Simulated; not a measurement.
# KBr: symmetry broken, then relaxed, part 2 of 2

Aim: for KBr, relax the cell and break the symmetry and see whether a relaxation comes back.

DFT PBE, scalar-relativistic, plane waves, PAW. The steps go on from the part before.

## (13) Single point of the disturbed structure

Input file input.yaml:

```yaml
crystal:
  lattice:
    - [-4.043499, 0.0, 0.0]
    - [0.0, 4.043499, 4.043499]
    - [0.0, 4.043499, -4.043499]
  atoms:
    - { symbol: K, position: [0.0012358915, 0.0149294317, -0.0057195102] }
    - { symbol: K, position: [0.01513234, 0.497844464, 0.5052972267] }
    - { symbol: Br, position: [0.483944739, 0.4932075625, -0.0008165507] }
    - { symbol: Br, position: [0.4996870295, -0.0059814582, 0.5012388341] }
basis:
  ecutwfc: 420
kpoints:
  mp_grid: { grid: [6, 4, 4] }
hamiltonian:
  xc: pbe
scf:
  occupations: { method: gaussian, width: 0.05 }
output:
  forces: true
  stress: true
  eigenvalues: true
```

The run is started by

```
dft run input.yaml --threads 2 --pin off --max-ram 5120MiB --backend cpu --events-out ev --progress --plain --runs-dir out
```

Standard output, shortened:

```text
Warning: RAYON_NUM_THREADS=2 ignored (pool sized by the plan → 2); use --threads N
[...]
Pseudopotentials: kind: paw
Pseudopotential: K, paw, valence charge 9, recommended cutoff 420 eV (normal), K.paw
Pseudopotential: Br, paw, valence charge 7, recommended cutoff 420 eV (normal), Br.paw
Functional definition: PBE
[...]
Crystal: 4 atoms, lattice volume = 132.221 Å³
Basis set: ecut = 420 eV, 2617 PW (Γ), exchange–correlation on 60×80×80 points (8 copies of the dense FFT grid, shifted against one another)
Bands: 20, of which v1, the nominal top of the filled ones, is band 16 counted from 1 (15 counted from 0)
Symmetry: 1 space group operations
Space group: P1 (ITA 1), of the structure as read, at distance tolerance 5.1e-5 Å
k-points: 52 of 96 (time reversal used)
[...]
SCF iter   1: F=—  HF=-8648.706362 eV  |F-HF|=—  |Δ(HF+E_count)|=         —  Δρ=4.25e-4  dr2=4.09e-4  ethr=1.77e-3  ⟨swp⟩=8.4  Hψ=5923  notcnv=0
[...]
SCF iter   6: F=-8648.705727 eV  HF=-8648.705727 eV  |F-HF|=8.80e-9  |Δ(HF+E_count)|=   1.78e-8  Δρ=3.00e-6  dr2=1.53e-8  ethr=3.13e-10  ⟨swp⟩=6.4  Hψ=4723  notcnv=0
[...]
SCF converged after 6 iterations
Free energy (F): -8648.705727 eV
[...]
E sigma→0 (E₀):  -8648.705727 eV
Fermi energy:    4.222582 eV
[...]
--- Forces (eV/Å), atoms counted from 1 ---
  atom   1  K      0.02882382    -0.04694977    -0.11292680
  atom   2  K      0.04646928    -0.01161358     0.05349808
  atom   3  Br    -0.04511849     0.05704623     0.02836195
  atom   4  Br    -0.03017809     0.00151466     0.03106712
[...]
--- Stress (GPa, compression-positive) ---
        0.021701      -0.049159      -0.022344
       -0.049159       0.015822       0.017197
       -0.022344       0.017197       0.030116
  P = ⅓ Tr σ = 0.0225 GPa (0.225 kbar)
--- Band table (eV; the first three rows and the last of 52) ---
  k-point 0: bands = ["-26.3667", "-26.3454", "-10.4906", "-10.2565", "-9.9334", "-9.9238", "-9.7917", "-9.7894", "-9.7836", "-9.7570", "0.9090", "0.9100", "2.0270", "2.0285", "2.0291", "2.2856", "6.1592", "7.5232", "8.1583", "8.1647"]
[...]
```

Run time: 4.8 s. Hardware: 2 threads of Arm Neoverse V2, shared host; peak memory 0.38 GiB.

## (14) A run with other settings

input.yaml, as its differences from that of step 13:

```diff
@@ -17,6 +17,7 @@
 scf:
-  occupations: { method: gaussian, width: 0.05 }
+  occupations: { method: fixed }
+  max_iter: 100
 output:
   forces: true
+  eigenvalues: true
   stress: true
-  eigenvalues: true
```

The run is started by

```
dft run input.yaml --threads 2 --pin off --max-ram 5120MiB --backend cpu --events-out ev --progress --plain --runs-dir out
```

Standard output, shortened:

```text
Warning: RAYON_NUM_THREADS=2 ignored (pool sized by the plan → 2); use --threads N
[...]
Pseudopotentials: kind: paw
Pseudopotential: K, paw, valence charge 9, recommended cutoff 420 eV (normal), K.paw
Pseudopotential: Br, paw, valence charge 7, recommended cutoff 420 eV (normal), Br.paw
Functional definition: PBE
[...]
Crystal: 4 atoms, lattice volume = 132.221 Å³
Basis set: ecut = 420 eV, 2617 PW (Γ), exchange–correlation on 60×80×80 points (8 copies of the dense FFT grid, shifted against one another)
Bands: 20, of which v1, the nominal top of the filled ones, is band 16 counted from 1 (15 counted from 0)
Symmetry: 1 space group operations
Space group: P1 (ITA 1), of the structure as read, at distance tolerance 5.1e-5 Å
k-points: 52 of 96 (time reversal used)
[...]
SCF iter   1: F=—  HF=-8648.706590 eV  |F-HF|=—  |Δ(HF+E_count)|=         —  Δρ=4.09e-4  dr2=3.73e-4  ethr=1.77e-3  ⟨swp⟩=5.3  Hψ=4549  notcnv=0  defer=96
[...]
SCF iter   6: F=-8648.705727 eV  HF=-8648.705727 eV  |F-HF|=3.36e-8  |Δ(HF+E_count)|=   1.64e-7  Δρ=5.16e-6  dr2=4.83e-8  ethr=3.13e-10  ⟨swp⟩=6.9  Hψ=6304  notcnv=0
[...]
SCF converged after 6 iterations
Free energy (F): -8648.705727 eV
[...]
E sigma→0 (E₀):  -8648.705727 eV
Fermi energy:    2.285560 eV
[...]
--- Forces (eV/Å), atoms counted from 1 ---
  atom   1  K      0.02882235    -0.04694973    -0.11293423
  atom   2  K      0.04646393    -0.01160694     0.05351007
  atom   3  Br    -0.04511944     0.05704642     0.02836161
  atom   4  Br    -0.03017810     0.00151427     0.03106658
[...]
--- Stress (GPa, compression-positive) ---
        0.021678      -0.049160      -0.022344
       -0.049160       0.015790       0.017196
       -0.022344       0.017196       0.030081
  P = ⅓ Tr σ = 0.0225 GPa (0.225 kbar)
--- Band table (eV; the first three rows and the last of 52) ---
  k-point 0: bands = ["-26.3667", "-26.3454", "-10.4907", "-10.2566", "-9.9334", "-9.9238", "-9.7917", "-9.7894", "-9.7836", "-9.7570", "0.9089", "0.9099", "2.0269", "2.0285", "2.0290", "2.2856", "6.1592", "7.5232", "8.1583", "8.1647"]
[...]
```

Run time: 4.8 s. Hardware: 2 threads of Arm Neoverse V2, shared host; peak memory 0.37 GiB.

## (15) A look at that input

The program finished normally. That alone doesn't make the input a sound one.

Fixed occupations are right only where a gap separates filled from empty bands at every k-point. This system has one (3.87 eV on the mesh), so they are sound here.

The occupations need no remedy; a run with other occupations serves as a check.

| run | ending | energy change | pressure (GPa) | gap (eV) | force (eV/Å) | cycles | time |
| --- | --- | --- | --- | --- | --- | --- | --- |
| step 13 | converged | 0 | 0.0 | 3.87 | 0.13 | 6 | 4.8 s |
| altered | converged | 0.0 meV/atom (σ→0) | 0.0 | 3.87 | 0.13 | 6 | 4.8 s |


## (16) Relaxation of the disturbed structure

input.yaml, as its differences from that of step 13:

```diff
@@ -22 +22,6 @@
   eigenvalues: true
+relax:
+  adjacent_minimum: "off"
+  f_tol: 0.01
+  max_steps: 80
+  cell: { stress_tol: 0.1 }
```

The run is started by

```
dft run input.yaml --threads 2 --pin off --max-ram 5120MiB --backend cpu --events-out ev --progress --plain --runs-dir out
```

Standard output, shortened:

```text
Warning: RAYON_NUM_THREADS=2 ignored (pool sized by the plan → 2); use --threads N
[...]
Pseudopotentials: kind: paw
Pseudopotential: K, paw, valence charge 9, recommended cutoff 420 eV (normal), K.paw
Pseudopotential: Br, paw, valence charge 7, recommended cutoff 420 eV (normal), Br.paw
Functional definition: PBE
[...]
Crystal: 4 atoms, lattice volume = 132.221 Å³
Basis set: ecut = 420 eV, 2617 PW (Γ), exchange–correlation on 60×80×80 points (8 copies of the dense FFT grid, shifted against one another)
Bands: 20, of which v1, the nominal top of the filled ones, is band 16 counted from 1 (15 counted from 0)
Symmetry: 1 space group operations
Space group: P1 (ITA 1), of the structure as read, at distance tolerance 5.1e-5 Å
k-points: 52 of 96 (time reversal used)
[...]
SCF iter   1: F=—  HF=-8648.706362 eV  |F-HF|=—  |Δ(HF+E_count)|=         —  Δρ=4.25e-4  dr2=4.09e-4  ethr=1.77e-3  ⟨swp⟩=8.4  Hψ=5923  notcnv=0
[...]
  k-point 0: bands = ["-26.3270", "-26.3071", "-10.4552", "-10.2104", "-9.8946", "-9.8943", "-9.7518", "-9.7517", "-9.7517", "-9.7174", "0.9381", "0.9388", "2.0663", "2.0679", "2.0687", "2.3286", "6.2072", "7.5559", "8.1798", "8.1809"]
[...]
--- Relaxed structure (3 steps of the walk, 3 accepted, 1 SCFs on fresh bases) ---
  F+E_penalty+E_count = -8648.71660588 eV   max|allowed force component| = 4.908e-3 eV/Å   (the final SCF, on the basis selected at the relaxed cell)
  cell:  # Å, volume = 131.6231 Å³
    - [-4.037516131759489, 0.0025074303042769194, 0.001096161652877955]
    - [-0.003603591957154874, 4.038052731197941, 4.037029055978269]
    - [-0.0014112686513989643, 4.037626493930419, -4.0366028187107466]
  atoms:
    - { symbol: K, position: [-0.000865300736023757, 0.0006799814013783186, -0.00021801901286944505] }
    - { symbol: K, position: [0.0018389001712686868, 0.5000785741536323, 0.5001912569062963] }
    - { symbol: Br, position: [0.49595407107219563, 0.4996069468586703, -8.374329064503305e-6] }
    - { symbol: Br, position: [0.5030723294925592, -0.0003655024136811069, 0.5000351363356379] }
```

Run time: 23 s. Hardware: 2 threads of Arm Neoverse V2, shared host; peak memory 0.41 GiB.

Relaxation path:

```csv
step,E - E(step 1) (eV/cell),largest force component (eV/Å),pressure (GPa),volume (Å³)
1,0.0000,0.1129,0.02,132.22
2,-0.0056,0.0710,-0.01,132.24
3,-0.0109,0.0049,0.02,131.62
4,-0.0109,0.0049,0.02,131.62
```

Step 1 is the start. Step 4 repeats the geometry before it on a plane-wave basis chosen anew for that cell, so its energy need not be comparable with the rows above.

|  | before | after | change |
| --- | --- | --- | --- |
| a (Å) | 4.043 | 4.038 | -0.1 % |
| b (Å) | 5.718 | 5.710 | -0.1 % |
| c (Å) | 5.718 | 5.709 | -0.2 % |
| α (°) | 90.00 | 89.99 | 0.0 % |
| β (°) | 90.00 | 89.97 | 0.0 % |
| γ (°) | 90.00 | 89.93 | -0.1 % |
| volume (Å³/atom) | 33.06 | 32.91 | -0.5 % |
| shortest distance (Å) | 3.360 | 3.483 | +3.6 % |
| space group (0.01 Å) | P1 | Pm | changed |

## (17) Variant: xc revpbe, dispersion d4, mixing.algorithm broyden, mixing.beta 0.7

Input file input.yaml:

```yaml
crystal:
  lattice:
    - [-4.0375161318, 0.0025074303, 0.0010961617]
    - [-0.003603592, 4.0380527312, 4.037029056]
    - [-0.0014112687, 4.0376264939, -4.0366028187]
  atoms:
    - { symbol: K, position: [-0.0008653007, 0.0006799814, -0.000218019] }
    - { symbol: K, position: [0.0018389002, 0.5000785742, 0.5001912569] }
    - { symbol: Br, position: [0.4959540711, 0.4996069469, -8.3743e-06] }
    - { symbol: Br, position: [0.5030723295, -0.0003655024, 0.5000351363] }
basis:
  ecutwfc: 420
kpoints:
  mp_grid: { grid: [6, 4, 4] }
hamiltonian:
  xc: revpbe
  dispersion: d4
scf:
  occupations: { method: gaussian, width: 0.05 }
  mixing: { algorithm: broyden, beta: 0.7 }
output:
  forces: true
  eigenvalues: true
  stress: true
```

The run is started by

```
dft run input.yaml --threads 2 --pin off --max-ram 5120MiB --backend cpu --events-out ev --progress --plain --runs-dir out
```

Standard output:

```text
Warning: RAYON_NUM_THREADS=2 ignored (pool sized by the plan → 2); use --threads N
Engine: dft, aarch64-unknown-linux-gnu
Pseudopotentials: kind: paw
Pseudopotential: K, paw, valence charge 9, recommended cutoff 420 eV (normal), K.paw
Pseudopotential: Br, paw, valence charge 7, recommended cutoff 420 eV (normal), Br.paw
Functional definition: revPBE
  parameter kappa = 1.245
  parameter beta = 0.06672455060314922
  exchange = pbe_x(kappa = kappa, mu = beta*pi^2/3)
  correlation = pbe_c(beta = beta)
Crystal: 4 atoms, lattice volume = 131.623 Å³
Basis set: ecut = 420 eV, 2599 PW (Γ), exchange–correlation on 54×80×80 points (8 copies of the dense FFT grid, shifted against one another)
Bands: 20, of which v1, the nominal top of the filled ones, is band 16 counted from 1 (15 counted from 0)
Symmetry: 1 space group operations
Space group: P1 (ITA 1), of the structure as read, at distance tolerance 5.1e-5 Å
k-points: 52 of 96 (time reversal used)
Non-local potential: K, projectors of the file, l = 0: 3, l = 1: 2, l = 2: 2
Non-local potential: Br, projectors of the file, l = 0: 2, l = 1: 2, l = 2: 2
PAW form: soft (Blöchl's): semilocal exchange-correlation on the pseudo side does not see the compensation charge
PAW frozen core: K, regenerated for the run's functional, and the local potential with it (the file was generated under x = pbe(κ = 0.804, μ = 0.2195149727645171), c = pbe(β = 0.06672455060314922))
PAW frozen core: Br, regenerated for the run's functional, and the local potential with it (the file was generated under x = pbe(κ = 0.804, μ = 0.2195149727645171), c = pbe(β = 0.06672455060314922))
PAW one-centre angular grid: K, 110 points (default); XC on 64 Gauss nodes
PAW one-centre angular grid: Br, 110 points (default); XC on 64 Gauss nodes
Initial density: superposition of atomic densities (neutral atoms: chi_scale 0, normalization atom), corrected by the library's trained network
Initial wavefunctions: pseudopotential atomic-orbital guess
Functional: x = revpbe(κ = 1.245, μ = 0.2195149727645171), c = pbe(β = 0.06672455060314922)
SCF iter   1: F=—  HF=-8664.671048 eV  |F-HF|=—  |Δ(HF+E_count)|=         —  Δρ=1.75e-3  dr2=4.40e-3  ethr=1.77e-3  ⟨swp⟩=8.2  Hψ=5859  notcnv=0
preconditioner: auto → Resta (q_TF=auto, 2.155 Å⁻¹)  ε∞=2.5  [insulator: Δε(μ)=4.145 eV  Ē_g=14.079 eV  σ=0.050 eV  W_gap=1.00  n_scr=18 (ndim 8)  ℏωp=17.1 eV  f_vac=0.007  D(μ)=0.00/eV (n_scr^D=0)  ε∞_Penn≈2.5]
SCF iter   2: F=—  HF=-8664.670222 eV  |F-HF|=—  |Δ(HF+E_count)|=   8.25e-4  Δρ=6.95e-4  dr2=4.37e-4  ethr=1.38e-5  ⟨swp⟩=2.1  Hψ=2217  notcnv=0  κ⁻¹=1.0e0(r=1)
SCF iter   3: F=—  HF=-8664.670462 eV  |F-HF|=—  |Δ(HF+E_count)|=   2.40e-4  Δρ=2.03e-4  dr2=6.93e-5  ethr=1.36e-6  ⟨swp⟩=2.7  Hψ=1853  notcnv=0  κ⁻¹=6.9e-2(r=2)
SCF iter   4: F=—  HF=-8664.670525 eV  |F-HF|=—  |Δ(HF+E_count)|=   6.28e-5  Δρ=4.55e-5  dr2=3.64e-6  ethr=2.16e-7  ⟨swp⟩=2.5  Hψ=1548  notcnv=0  κ⁻¹=1.7e-3(r=3)
SCF iter   5: F=—  HF=-8664.670535 eV  |F-HF|=—  |Δ(HF+E_count)|=   1.02e-5  Δρ=1.44e-5  dr2=2.24e-7  ethr=1.14e-8  ⟨swp⟩=2.0  Hψ=1768  notcnv=0  κ⁻¹=9.6e-5(r=4)
SCF iter   6: F=-8664.670536 eV  HF=-8664.670536 eV  |F-HF|=1.77e-8  |Δ(HF+E_count)|=   7.49e-7  Δρ=2.74e-6  dr2=3.52e-9  ethr=3.13e-10  ⟨swp⟩=7.2  Hψ=5019  notcnv=0
SCF 1 converged in 6 iterations: F = -8664.670536 eV  dr2 = 3.52e-9
SCF converged after 6 iterations
Stability not checked: this state was not tested for a lower state beside it, because the mixer in use, unlike msr1, does not test its closes by its own steps (another_mixer; see scf.mixing.algorithm and scf.lower_state_search)
Free energy (F): -8664.670536 eV
Harris-Foulkes:  -8664.670536 eV  (|F-HF|=1.77e-8)
Internal energy: -8664.670536 eV  (E = F + TS)
E sigma→0 (E₀):  -8664.670536 eV
Fermi energy:    4.505549 eV
--- Per-component energies (eV) ---
  E_band       = -244.275906
  E_kinetic    = 776.979025
  E_local      = -1544.330528  (includes V_loc(G=0)·N_el)
  E_nonlocal   = 163.505486
  E_hartree    = 489.194431
  E_xc         = -803.387157
  E_vxc        = -539.485247  (∫ρ·V_xc dr)
  E_paw        = -6069.711596  (= ΣΔE_a)
  E_vpaw       = -79.333893  (= ΣTr[D̂ρ^β])
  E_aug_tail   = -0.000006  (compensation charges beyond the density's cutoff)
  E_ewald      = -1675.892651
  E_disp       = -0.870057  (pairwise vdW)
  E_core_change = -0.157483  (= ΣΔE_core)
  E_smearing   = -0.000000  (= −TS)
  E_closure    = 0.000000  (closes the sum)
  Σ components = -8664.670536   (vs F -8664.670536, Δ=0.00e0)
--- Forces (eV/Å), atoms counted from 1 ---
  atom   1  K     -0.00000332    -0.00248587    -0.00522341
  atom   2  K      0.00509308    -0.00133100     0.00110332
  atom   3  Br    -0.00680232     0.00300408     0.00215054
  atom   4  Br     0.00171202     0.00081348     0.00197012
  max |Σ_I F_I| component: 6.83e-7 eV/Å
--- Stress (GPa, compression-positive) ---
        0.114645       0.005009       0.002295
        0.005009       0.110032      -0.001254
        0.002295      -0.001254       0.118985
  P = ⅓ Tr σ = 0.1146 GPa (1.146 kbar)
--- Band table (eV; the first three rows and the last of 52) ---
  k-point 0: bands = ["-26.3209", "-26.3019", "-10.3106", "-10.0677", "-9.8452", "-9.8448", "-9.7094", "-9.7094", "-9.7093", "-9.6766", "1.0692", "1.0699", "2.1775", "2.1791", "2.1799", "2.4340", "6.5762", "7.8841", "8.4674", "8.4685"]
  k-point 1: bands = ["-26.3181", "-26.3046", "-10.3618", "-10.2423", "-9.8253", "-9.7293", "-9.7043", "-9.6809", "-9.6708", "-9.6283", "1.0709", "1.1959", "1.7975", "1.9664", "2.1911", "2.3686", "7.2698", "8.3407", "8.7877", "8.9914"]
  k-point 2: bands = ["-26.3113", "-26.3112", "-10.3749", "-10.3748", "-9.7777", "-9.7770", "-9.6920", "-9.6919", "-9.5625", "-9.5619", "1.2685", "1.2685", "1.5406", "1.5410", "2.2537", "2.2538", "8.4411", "8.4414", "9.2192", "9.2203"]
  k-point 51: bands = ["-26.3019", "-26.3019", "-10.0685", "-10.0678", "-9.8452", "-9.8450", "-9.8447", "-9.8442", "-9.6765", "-9.6765", "1.0684", "1.0691", "1.0701", "1.0706", "2.4334", "2.4346", "7.8840", "7.8848", "9.0908", "9.0926"]
```

Wall time 4.8 s (2 threads of Arm Neoverse V2, shared host); peak memory 0.38 GiB.

| run | ending | energy change | pressure (GPa) | gap (eV) | force (eV/Å) | cycles | time |
| --- | --- | --- | --- | --- | --- | --- | --- |
| step 16 | converged | - | 0.0 | 3.88 | 0.01 | - | 23 s |
| variant | converged | not comparable | 0.1 | 4.14 | 0.01 | 6 | 4.8 s |

After a change of functional the difference of the totals has no physical meaning; the gap on the mesh goes from 3.88 to 4.14 eV. The dispersion term changed too.

## (18) What came out

What follows sums up all 2 parts. Changes of volume or cell count from the first structure of part 1.

| quantity | value |
| --- | --- |
| relaxed cell | a = 4.043 Å, b = 4.043 Å, c = 4.043 Å, α = 90.00°, β = 90.00°, γ = 90.00° |
| space group (0.01 Å) | Pm-3m (No. 221) |
| volume | 33.06 Å³/atom |
| formation energy (elements from runs with the same settings, not shown) | -1.70 eV/atom |
| cost of the disturbance (symmetry broken, then relaxed, step 7) | 52.0 meV/atom |
| end of the relaxation, from the reference (symmetry broken, then relaxed, step 7) | +29.1 meV/atom |
| final space group (symmetry broken, then relaxed, step 7) | P-1 (tolerance 0.05 Å; reference Pm-3m) |
| cost of the disturbance (symmetry broken, then relaxed, step 12) | 2.7 meV/atom |
| end of the relaxation, from the reference (symmetry broken, then relaxed, step 12) | +0.0 meV/atom |
| final space group (symmetry broken, then relaxed, step 12) | Pm-3m (tolerance 0.05 Å; reference Pm-3m) |
| volume change (symmetry broken, then relaxed, step 12) | -0.45 % |
| step 5, run with occupations.method fermi_dirac, occupations.width 0.3, n_extra_bands 0 (against step 4) | refused |
| step 9, run with dr2_threshold 1.0e-09 (against step 8) | 0.0 meV/atom |
| step 14, run with occupations.method fixed, width left out (against step 13) | converged, 6 SCF cycles |
| step 17, run with xc revpbe, dispersion d4, mixing.algorithm broyden, mixing.beta 0.7 (against step 16) | converged; the gap on the mesh goes from 3.88 to 4.14 eV |

What this shows: Relaxation left the volume within 0.5 % of the start. Symmetry broken, then relaxed, step 7: it ends 29.1 meV/atom above the reference, since the strained cell was held fixed. Symmetry broken, then relaxed, step 12: the relaxation returns to the undisturbed structure, within 1.5 meV/atom: a sign of a true local minimum against this disturbance.
